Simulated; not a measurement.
# BGePH (doublet): one geometry, many settings at distance Ge2–H4 = 1.566 Å, part 2 of 2

Gaussian basis; the settings change from run to run. Earlier steps stand in the parts before.

## 8. CASSCF(3,7)/6-31G

Contents of in.yaml:

```yaml
crystal:
  periodic: [false, false, false]
  atoms:
    - {symbol: B, position_ang: [0.000000, -1.246974, -0.805916]}
    - {symbol: Ge, position_ang: [0.000000, 0.033178, 0.785825]}
    - {symbol: P, position_ang: [0.000000, 0.305475, -1.589983]}
    - {symbol: H, position_ang: [0.000000, 1.596606, 0.871290]}
basis:
  gaussian: {orbitals: 6-31G}
magnetization: {spin_polarized: false, initial_magnetization: 1}
correlation: {active_space: {window: {electrons: 3, orbitals: 7}}}
scf: {lower_state_search: off}
```

The run is started by

```console
dft run in.yaml --threads 1 --pin off --events-out ev --progress --plain --max-ram 2393MiB
```

The program printed:

```text
Functional definition: HF
  name "HF"
  cite "Fock, Z. Phys. 61, 126 (1930) doi:10.1007/BF01340294"
  parent pbe
  exchange = exact_x
  correlation = 0
these checks for a lower state are left out or cut short: stability, starts, cluster_reference, orbital_swaps, neighbouring_geometries, increment
548 factors; integrals over basis functions are off by at most 4.2e-4 eV
mean field evaluation 1: about -66416.9006 eV, gradient 1.2e1 eV
mean field evaluation 2: about -66416.9923 eV, gradient 1.3e1 eV
mean field evaluation 4: about -66418.2948 eV, gradient 2.9e0 eV
mean field evaluation 8: about -66418.4725 eV, gradient 5.4e-1 eV
mean field -66418.47759595 eV, -2440.8340315901 hartree, gradient 9.0e-6 eV, S^2 0.750000; 0 other end points of the search recorded, 0 dependent functions left out
reference -66418.47759595 eV, -2440.8340315901 hartree; 27, 26 occupied and 26, 27 virtual orbitals, 548 factors
state -66419.12709642 eV, -2440.8579002922 hartree
Total energy: -66419.12709642 eV, -2440.8579002922 hartree
Checks for a lower state left out: stability, starts, cluster_reference, orbital_swaps, neighbouring_geometries, increment
```

Run time: 5 s. Hardware: 1 thread of AMD EPYC 7R43, shared host.

From the report: 147 determinants; active occupations 1.91, 1.00, 0.08, 0.01, 0.00, 0.00, 0.00.

## 9. MP2 on UHF/6-31G

Edit in.yaml of step 8 so:

```diff
@@ -9,4 +9,5 @@
   gaussian: {orbitals: 6-31G}
-magnetization: {spin_polarized: false, initial_magnetization: 1}
-correlation: {active_space: {window: {electrons: 3, orbitals: 7}}}
+magnetization: {spin_polarized: true, initial_magnetization: 1}
+correlation: {method: mp2, electrons: all}
 scf: {lower_state_search: off}
+output: {forces: true}
```

Same command.

The program printed:

```text
Functional definition: HF
  name "HF"
  cite "Fock, Z. Phys. 61, 126 (1930) doi:10.1007/BF01340294"
  parent pbe
  exchange = exact_x
  correlation = 0
these checks for a lower state are left out or cut short: starts, cluster_reference, orbital_swaps, neighbouring_geometries, increment
548 factors; integrals over basis functions are off by at most 4.2e-4 eV
mean field evaluation 1: about -66416.8931 eV, gradient 9.9e0 eV
mean field evaluation 2: about -66416.9851 eV, gradient 9.9e0 eV
mean field evaluation 4: about -66418.3389 eV, gradient 2.8e0 eV
mean field evaluation 8: about -66418.6326 eV, gradient 7.0e-1 eV
mean field evaluation 16: about -66418.7251 eV, gradient 4.5e-3 eV
mean field -66418.72505533 eV, -2440.8431255544 hartree, gradient 3.5e-6 eV, S^2 1.065473; 0 other end points of the search recorded, 0 dependent functions left out
reference -66418.72505533 eV, -2440.8431255544 hartree; 27, 26 occupied and 26, 27 virtual orbitals, 548 factors
second order -10.00809143 eV of doubles, -0.00000000 eV of singles
the calculation of the forces begins
Total energy: -66428.73314676 eV, -2441.2109161309 hartree
Atom 0 at     0.000000    -1.246974    -0.805916 Å, force     0.000000    -1.492526    -0.560799 eV/Å
Atom 1 at     0.000000     0.033178     0.785825 Å, force     0.000000     0.670911     1.043786 eV/Å
Atom 2 at     0.000000     0.305475    -1.589983 Å, force    -0.000000     0.675598    -0.635341 eV/Å
Atom 3 at     0.000000     1.596606     0.871290 Å, force     0.000000     0.146017     0.152355 eV/Å
Dipole moment:     0.000000     0.129730     0.251456 e Å
Checks for a lower state left out: starts, cluster_reference, orbital_swaps, neighbouring_geometries, increment
```

It took 3.3 s on 1 thread of AMD EPYC 7R43, shared host.

From the report: ⟨S²⟩ of the determinant 1.065 (pure doublet: 0.75).

## 10. CCSDT on UHF/STO-3G

Edit in.yaml of step 9 so:

```diff
@@ -8,6 +8,4 @@
 basis:
-  gaussian: {orbitals: 6-31G}
+  gaussian: {orbitals: STO-3G}
 magnetization: {spin_polarized: true, initial_magnetization: 1}
-correlation: {method: mp2, electrons: all}
-scf: {lower_state_search: off}
-output: {forces: true}
+correlation: {method: ccsdt, electrons: all}
```

Launched as before.

The program printed:

```text
Functional definition: HF
  name "HF"
  cite "Fock, Z. Phys. 61, 126 (1930) doi:10.1007/BF01340294"
  parent pbe
  exchange = exact_x
  correlation = 0
508 factors; integrals over basis functions are off by at most 4.3e-8 eV
mean field evaluation 1: about -65671.6244 eV, gradient 8.2e0 eV
mean field evaluation 2: about -65671.6476 eV, gradient 8.2e0 eV
mean field evaluation 4: about -65672.8409 eV, gradient 3.1e0 eV
mean field evaluation 8: about -65673.2789 eV, gradient 7.4e-1 eV
mean field evaluation 16: about -65673.4431 eV, gradient 2.7e-5 eV
mean field evaluation 32: about -65673.2695 eV, gradient 1.1e0 eV
mean field evaluation 64: about -65670.0521 eV, gradient 9.0e0 eV
mean field evaluation 96: about -65671.3266 eV, gradient 1.8e-2 eV
mean field evaluation 128: about -65670.7778 eV, gradient 1.2e-2 eV
mean field evaluation 160: about -65670.7826 eV, gradient 1.7e-1 eV
mean field -65673.44313377 eV, -2413.4545201073 hartree, gradient 2.0e-6 eV, S^2 1.192018; 5 other end points of the search recorded, 0 dependent functions left out
determinant -65673.44313377 eV, -2413.4545201073 hartree, with singles and doubles -65677.72968576 eV, -2413.6120479877 hartree
determinant -65672.76313690 eV, -2413.4295306833 hartree, with singles and doubles -65676.24360050 eV, -2413.5574353616 hartree
determinant -65671.35177178 eV, -2413.3776639721 hartree, with singles and doubles -65675.13698117 eV, -2413.5167678512 hartree
determinant -65671.32657967 eV, -2413.3767381790 hartree, with singles and doubles -65675.71795315 eV, -2413.5381181776 hartree
reference -65673.44313377 eV, -2413.4545201073 hartree; 27, 26 occupied and 6, 7 virtual orbitals, 508 factors
second order -3.19857638 eV of doubles, -0.00000000 eV of singles
cycle   1  -3.54508807 eV  change   -3.5e-1 eV  update   1.3e-1
cycle   2  -4.04528780 eV  change   -5.0e-1 eV  update   7.5e-2
cycle   3  -4.46023198 eV  change   -4.1e-1 eV  update   5.7e-2
cycle   4  -4.50675657 eV  change   -4.7e-2 eV  update   2.9e-2
cycle   5  -4.52641576 eV  change   -2.0e-2 eV  update   2.1e-2
cycle   6  -4.55227462 eV  change   -2.6e-2 eV  update   1.2e-2
cycle   7  -4.56579366 eV  change   -1.4e-2 eV  update   8.0e-3
cycle   8  -4.56640706 eV  change   -6.1e-4 eV  update   7.3e-3
cycle   9  -4.56491706 eV  change    1.5e-3 eV  update   2.7e-3
cycle  10  -4.56814782 eV  change   -3.2e-3 eV  update   2.2e-3
cycle  11  -4.56764772 eV  change    5.0e-4 eV  update   2.0e-3
cycle  12  -4.56838568 eV  change   -7.4e-4 eV  update   1.1e-3
cycle  13  -4.56859615 eV  change   -2.1e-4 eV  update   8.0e-4
cycle  14  -4.56850693 eV  change    8.9e-5 eV  update   5.8e-4
cycle  15  -4.56806669 eV  change    4.4e-4 eV  update   4.2e-4
cycle  16  -4.56801679 eV  change    5.0e-5 eV  update   2.4e-4
cycle  17  -4.56797778 eV  change    3.9e-5 eV  update   1.7e-4
cycle  18  -4.56798737 eV  change   -9.6e-6 eV  update   1.3e-4
cycle  19  -4.56802187 eV  change   -3.4e-5 eV  update   8.1e-5
cycle  20  -4.56805994 eV  change   -3.8e-5 eV  update   4.3e-5
cycle  21  -4.56806931 eV  change   -9.4e-6 eV  update   3.3e-5
cycle  22  -4.56807105 eV  change   -1.7e-6 eV  update   1.4e-5
cycle  23  -4.56806687 eV  change    4.2e-6 eV  update   1.0e-5
cycle  24  -4.56806209 eV  change    4.8e-6 eV  update   6.0e-6
cycle  25  -4.56805522 eV  change    6.9e-6 eV  update   4.6e-6
cycle  26  -4.56805063 eV  change    4.6e-6 eV  update   3.9e-6
cycle  27  -4.56804793 eV  change    2.7e-6 eV  update   3.0e-6
Total energy: -65678.01118169 eV, -2413.6223927723 hartree
```

It took 46 s on 1 thread of AMD EPYC 7R43, shared host; peak memory 0.42 GiB.

From the report: ⟨S²⟩ of the determinant 1.192 (pure doublet: 0.75); correlation -4.5680 eV; T1 0.035; largest double amplitude 0.12.

## 11. All runs side by side

Where basis and cores are those of an earlier RCCSDT(Q)/cc-pVDZ run (-66437.7928 eV), and the state is the same kind, the miss against it is given.

```
                                               level         correlated  functions  energy (eV)  from RCCSDT(Q) (meV)   time
                              BCCD(T) on ROHF/STO-3G            valence         33  -65677.8894                        4.2 s
     NEVPT4(SD)(3,4)/STO-3G (mean of several states)  outside noble gas         33  -65676.0553                        3.6 s
MRCISD+Q(11,7)/STO-3G (excited root 3 of an average)            valence         33  -65674.3884                        8.5 s
                CISD/cc-pVDZ (beside a point charge)  outside noble gas         64  -66436.4711                          9 s
                                        CISD/cc-pVDZ  outside noble gas         64  -66436.2194                1573.4   25 s
                               CCSD on ROHF/def2-SVP  outside noble gas         69  -66427.3001                         23 s
                                   CASSCF(3,7)/6-31G                            53  -66419.1271                          5 s
                                    MP2 on UHF/6-31G                all         53  -66428.7331                        3.3 s
                                 CCSDT on UHF/STO-3G                all         33  -65678.0112                         46 s
```

## 12. Results

The summary covers parts 1 to 2.

| quantity | value |
| --- | --- |
| runs | 9 |
| quickest | MP2 on UHF/6-31G, 3.3 s |
| slowest | CCSDT on UHF/STO-3G, 46 s |

In words: Total energies in different bases, with other cores or another treatment of relativity can't be set against each other. CCSDT on UHF/STO-3G took 14 times as long as MP2 on UHF/6-31G; the jobs differ in more than the method.
